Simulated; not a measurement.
# Ge2W (I4/mmm): further runs, part 2 of 2

The steps go on from the part before.

**4. Single point, LDA, 14.45 Å³/atom (volume scaled by 0.96)**

input.yaml

```yaml
crystal:
  lattice:
    - [-1.6375648174, 1.6375648174, 4.0406418626]
    - [1.6375648174, -1.6375648174, 4.0406418626]
    - [1.6375648174, 1.6375648174, -4.0406418626]
  atoms:
    - { symbol: W, position: [0.0, 0.0, 0.0] }
    - { symbol: Ge, position: [0.6667, 0.6667, 0.0] }
    - { symbol: Ge, position: [0.3333, 0.3333, 0.0] }
hamiltonian:
  xc: lda
  pseudopotentials: { kind: paw }
kpoints:
  mp_grid: { grid: [11, 11, 11] }
scf:
  occupations: { method: fermi_dirac, width: 0.05 }
output:
  forces: true
  stress: true
  eigenvalues: true
```

The run is started by

```console
$ dft run input.yaml --threads 2 --pin off --max-ram 5632MiB --backend cpu --events-out ev --progress --plain --runs-dir out
```

Run time: 1.8 s. Hardware: 2 threads of Intel Xeon 6975P-C (Granite Rapids), shared host; peak memory 0.42 GiB.

Results (log left out):

```yaml
Free_energy: -18561.3611 eV
Pressure: 1.8 GPa
Largest_force: 0.605 eV/Å
Band_gap_on_the_k_mesh: none (metal or under the smearing width)
```

Caveat: the cell's inner coordinates are idealised or old, which leaves forces on the atoms; the PAW data sets come from PBE, with cores solved anew for the run's functional, which leaves a small shift of forces and pressure.

**5. Single point, LDA, 14.75 Å³/atom (volume scaled by 0.98)**

input.yaml: that of step 4 with these lines changed.

```diff
@@ -2,5 +2,5 @@
   lattice:
-    - [-1.6375648174, 1.6375648174, 4.0406418626]
-    - [1.6375648174, -1.6375648174, 4.0406418626]
-    - [1.6375648174, 1.6375648174, -4.0406418626]
+    - [-1.6488587247, 1.6488587247, 4.0685092388]
+    - [1.6488587247, -1.6488587247, 4.0685092388]
+    - [1.6488587247, 1.6488587247, -4.0685092388]
   atoms:
```

The run is started by

```console
$ dft run input.yaml --threads 2 --pin off --max-ram 5632MiB --backend cpu --events-out ev --progress --plain --runs-dir out
```

Wall time 1.8 s (2 threads of Intel Xeon 6975P-C (Granite Rapids), shared host); peak memory 0.45 GiB.

It converged, with:

* Free energy: -18561.3592 eV
* Pressure: -2.4 GPa
* Largest force: 0.634 eV/Å
* Band gap on the k mesh: none (metal or under the smearing width)

Caveat: the cell's inner coordinates are idealised or old, which leaves forces on the atoms; the PAW data sets come from PBE, with cores solved anew for the run's functional, which leaves a small shift of forces and pressure.

**6. Single point, LDA, 15.05 Å³/atom**

input.yaml: that of step 5 with these lines changed.

```diff
@@ -2,5 +2,5 @@
   lattice:
-    - [-1.6488587247, 1.6488587247, 4.0685092388]
-    - [1.6488587247, -1.6488587247, 4.0685092388]
-    - [1.6488587247, 1.6488587247, -4.0685092388]
+    - [-1.66, 1.66, 4.096]
+    - [1.66, -1.66, 4.096]
+    - [1.66, 1.66, -4.096]
   atoms:
@@ -20 +20,5 @@
   eigenvalues: true
+  write_density: true
+  write_potential: true
+  elf: true
+  volumetric_format: npy
```

Potentials or basis: built-in PAW.

The run is started by

```console
$ dft run input.yaml --threads 2 --pin off --max-ram 5632MiB --backend cpu --events-out ev --progress --plain --runs-dir out
```

Run time: 2.9 s. Hardware: 2 threads of Intel Xeon 6975P-C (Granite Rapids), shared host; peak memory 0.46 GiB.

The run converged. Its results:

```yaml
Free_energy: -18561.3352 eV
Pressure: -6.1 GPa
Largest_force: 0.660 eV/Å
Band_gap_on_the_k_mesh: none (metal or under the smearing width)
```

Caveat: the cell's inner coordinates are idealised or old, which leaves forces on the atoms; the PAW data sets come from PBE, with cores solved anew for the run's functional, which leaves a small shift of forces and pressure.

**7. Single point, LDA, 15.35 Å³/atom (volume scaled by 1.02)**

input.yaml: that of step 6 with these lines changed.

```diff
@@ -2,5 +2,5 @@
   lattice:
-    - [-1.66, 1.66, 4.096]
-    - [1.66, -1.66, 4.096]
-    - [1.66, 1.66, -4.096]
+    - [-1.6709936979, 1.6709936979, 4.1231266184]
+    - [1.6709936979, -1.6709936979, 4.1231266184]
+    - [1.6709936979, 1.6709936979, -4.1231266184]
   atoms:
@@ -20,5 +20 @@
   eigenvalues: true
-  write_density: true
-  write_potential: true
-  elf: true
-  volumetric_format: npy
```

The run is started by

```console
$ dft run input.yaml --threads 2 --pin off --max-ram 5632MiB --backend cpu --events-out ev --progress --plain --runs-dir out
```

Run time: 2.1 s. Hardware: 2 threads of Intel Xeon 6975P-C (Granite Rapids), shared host; peak memory 0.45 GiB.

It converged, with:

| Quantity | Value |
| --- | --- |
| Free energy | -18561.2914 eV |
| Pressure | -9.4 GPa |
| Largest force | 0.684 eV/Å |
| Band gap on the k mesh | none (metal or under the smearing width) |

Caveat: the cell's inner coordinates are idealised or old, which leaves forces on the atoms; the PAW data sets come from PBE, with cores solved anew for the run's functional, which leaves a small shift of forces and pressure.

**8. Single point, LDA, 15.65 Å³/atom (volume scaled by 1.04)**

input.yaml: that of step 7 with these lines changed.

```diff
@@ -2,5 +2,5 @@
   lattice:
-    - [-1.6709936979, 1.6709936979, 4.1231266184]
-    - [1.6709936979, -1.6709936979, 4.1231266184]
-    - [1.6709936979, 1.6709936979, -4.1231266184]
+    - [-1.6818446103, 1.6818446103, 4.149900918]
+    - [1.6818446103, -1.6818446103, 4.149900918]
+    - [1.6818446103, 1.6818446103, -4.149900918]
   atoms:
```

The run is started by

```console
$ dft run input.yaml --threads 2 --pin off --max-ram 5632MiB --backend cpu --events-out ev --progress --plain --runs-dir out
```

It took 1.9 s on 2 threads of Intel Xeon 6975P-C (Granite Rapids), shared host; peak memory 0.45 GiB.

It converged, with:

* Free energy: -18561.2301 eV
* Pressure: -12.3 GPa
* Largest force: 0.705 eV/Å
* Band gap on the k mesh: none (metal or under the smearing width)

Caveat: the cell's inner coordinates are idealised or old, which leaves forces on the atoms; the PAW data sets come from PBE, with cores solved anew for the run's functional, which leaves a small shift of forces and pressure.

**9. Single point, LDA, 15.95 Å³/atom (volume scaled by 1.06)**

input.yaml: that of step 8 with these lines changed.

```diff
@@ -2,5 +2,5 @@
   lattice:
-    - [-1.6818446103, 1.6818446103, 4.149900918]
-    - [1.6818446103, -1.6818446103, 4.149900918]
-    - [1.6818446103, 1.6818446103, -4.149900918]
+    - [-1.6925572852, 1.6925572852, 4.1763341206]
+    - [1.6925572852, -1.6925572852, 4.1763341206]
+    - [1.6925572852, 1.6925572852, -4.1763341206]
   atoms:
```

Potentials or basis: built-in PAW.

The run is started by

```console
$ dft run input.yaml --threads 2 --pin off --max-ram 5632MiB --backend cpu --events-out ev --progress --plain --runs-dir out
```

Run time: 2.3 s. Hardware: 2 threads of Intel Xeon 6975P-C (Granite Rapids), shared host; peak memory 0.45 GiB.

Results (log left out):

| Quantity | Value |
| --- | --- |
| Free energy | -18561.1532 eV |
| Pressure | -14.9 GPa |
| Largest force | 0.724 eV/Å |
| Band gap on the k mesh | none (metal or under the smearing width) |

Caveat: the cell's inner coordinates are idealised or old, which leaves forces on the atoms; the PAW data sets come from PBE, with cores solved anew for the run's functional, which leaves a small shift of forces and pressure.

**10. Equation of state, LDA**

No new run: the results of the series are fitted here.

Results:

| Property | Result |
| --- | --- |
| Equilibrium volume | 14.57 Å³/atom |
| Bulk modulus at fixed shape and positions | 204 GPa |
| Pressure derivative of the bulk modulus | 4.8 |

Energy against volume, from the lowest point:
| volume (Å³/atom) | energy (meV/atom) |
| --- | --- |
| 14.146 | 7.73 |
| 14.447 | 0.00 |
| 14.748 | 0.61 |
| 15.049 | 8.62 |
| 15.350 | 23.22 |
| 15.651 | 43.66 |
| 15.952 | 69.27 |

Caveat: the cell was scaled at fixed shape and fractional positions, which overstates the stiffness of a crystal with free parameters, most of all of layers and chains; the cell's inner coordinates are idealised or old, which leaves forces on the atoms. Spin-orbit coupling is left out, which matters for the levels of W.

**11. Band structure, r2SCAN**

input.yaml

```yaml
crystal:
  lattice:
    - [-1.66, 1.66, 4.096]
    - [1.66, -1.66, 4.096]
    - [1.66, 1.66, -4.096]
  atoms:
    - { symbol: W, position: [0.0, 0.0, 0.0] }
    - { symbol: Ge, position: [0.6667, 0.6667, 0.0] }
    - { symbol: Ge, position: [0.3333, 0.3333, 0.0] }
hamiltonian:
  xc: r2scan
  pseudopotentials: { kind: paw }
kpoints:
  mp_grid: { grid: [11, 11, 11] }
  band_path:
    path:
      - [[0.0, 0.0, 0.0], [-0.5, 0.5, 0.0], [-0.5, 0.5, -0.0821232796], [-0.2910616398, 0.2910616398, -0.2910616398], [0.0, 0.0, 0.0], [0.5, 0.5, -0.5], [0.2910616398, 0.7089383602, -0.7089383602], [0.0, 0.5, -0.5], [-0.25, 0.75, -0.25], [0.0821232796, 0.9178767204, -0.5], [0.5, 0.5, -0.5]]
      - [[-0.5, 0.5, 0.0], [-0.25, 0.75, -0.25]]
    npoints: 14
scf:
  occupations: { method: fermi_dirac, width: 0.05 }
  n_extra_bands: 7
output:
  forces: true
  stress: true
  eigenvalues: true
  fatbands: false
```

The run is started by

```console
$ dft run input.yaml --threads 2 --pin off --max-ram 5632MiB --backend cpu --events-out ev --progress --plain --runs-dir out
```

Wall time 6.5 s (2 threads of Intel Xeon 6975P-C (Granite Rapids), shared host); peak memory 0.58 GiB.

It converged, with:

| Item | Value |
| --- | --- |
| Free energy | -19002.7079 eV |
| Pressure | -0.6 GPa |
| Largest force | 0.685 eV/Å |
| Band gap on the k mesh | none (metal or under the smearing width) |

Forces in eV/Å, atoms in the order of the input:
```
W    0.000  0.000  0.000
Ge   0.000  0.000 -0.685
Ge   0.000  0.000  0.685
```

Stress tensor (GPa, compression positive):
```
-0.03  0.00  0.00
 0.00 -0.03  0.00
 0.00  0.00 -1.61
```

Levels at the corners of the path, in eV from the Fermi level:
```
point  band 18  band 19  band 20  band 21  band 22  band 23  band 24  band 25
    Γ    -2.87    -2.84    -2.84     0.72     2.22     3.61     3.61     4.24
    X    -6.06    -4.89    -3.06    -1.57     2.60     2.73     2.74     3.87
    Y    -5.04    -4.67    -2.92    -2.08     1.72     2.22     2.59     5.06
    S    -2.77    -2.60    -2.48    -0.03     1.91     3.58     3.73     4.26
    Γ    -2.87    -2.84    -2.84     0.72     2.22     3.61     3.61     4.24
    Z    -2.17    -0.97    -0.97    -0.49    -0.49     0.77     3.12     4.14
   S1    -2.77    -2.60    -2.48    -0.03     1.91     3.58     3.73     4.26
    N    -5.01    -2.54    -2.52    -0.09     2.49     3.19     3.29     3.87
    P    -6.50    -3.28    -2.28    -2.28    -0.53     2.73     3.58     4.63
   Y1    -5.04    -4.67    -2.92    -2.08     1.72     2.22     2.59     5.06
    Z    -2.17    -0.97    -0.97    -0.49    -0.49     0.77     3.12     4.14
    X    -6.06    -4.89    -3.06    -1.57     2.60     2.73     2.74     3.87
    P    -6.50    -3.28    -2.28    -2.28    -0.53     2.73     3.58     4.63
```

Caveat: spin-orbit coupling is left out, which moves the levels of the heavy elements; the cell's inner coordinates are idealised or old, which leaves forces on the atoms; the PAW data sets come from PBE, with cores solved anew for the run's functional, which leaves a small shift of forces and pressure.

**12. The runs side by side**

```csv
task,level,cutoff (eV),points for each segment of the path,gap on the mesh (eV),pressure (GPa),largest force (eV/Å)
band structure,LDA,420,14,none,-6.1,0.66
equation of state,LDA,420,-,-,-,-
band structure,r2SCAN,500,14,none,-0.6,0.69
```

Alike in all rows: potentials or basis built-in PAW; no spin polarisation; cell as given; k mesh 11 × 11 × 11; smearing fermi-dirac 0.05 eV.

Caveats: the cell's inner coordinates are idealised or old, which leaves forces on the atoms; spin-orbit coupling is left out, which moves the levels of the heavy elements (some runs); the PAW data sets come from PBE, with cores solved anew for the run's functional, which leaves a small shift of forces and pressure (some runs); the cell was scaled at fixed shape and fractional positions, which overstates the stiffness of a crystal with free parameters, most of all of layers and chains (some runs).

Total energies depend on the potentials used, so only differences within one code and one set of settings carry meaning.
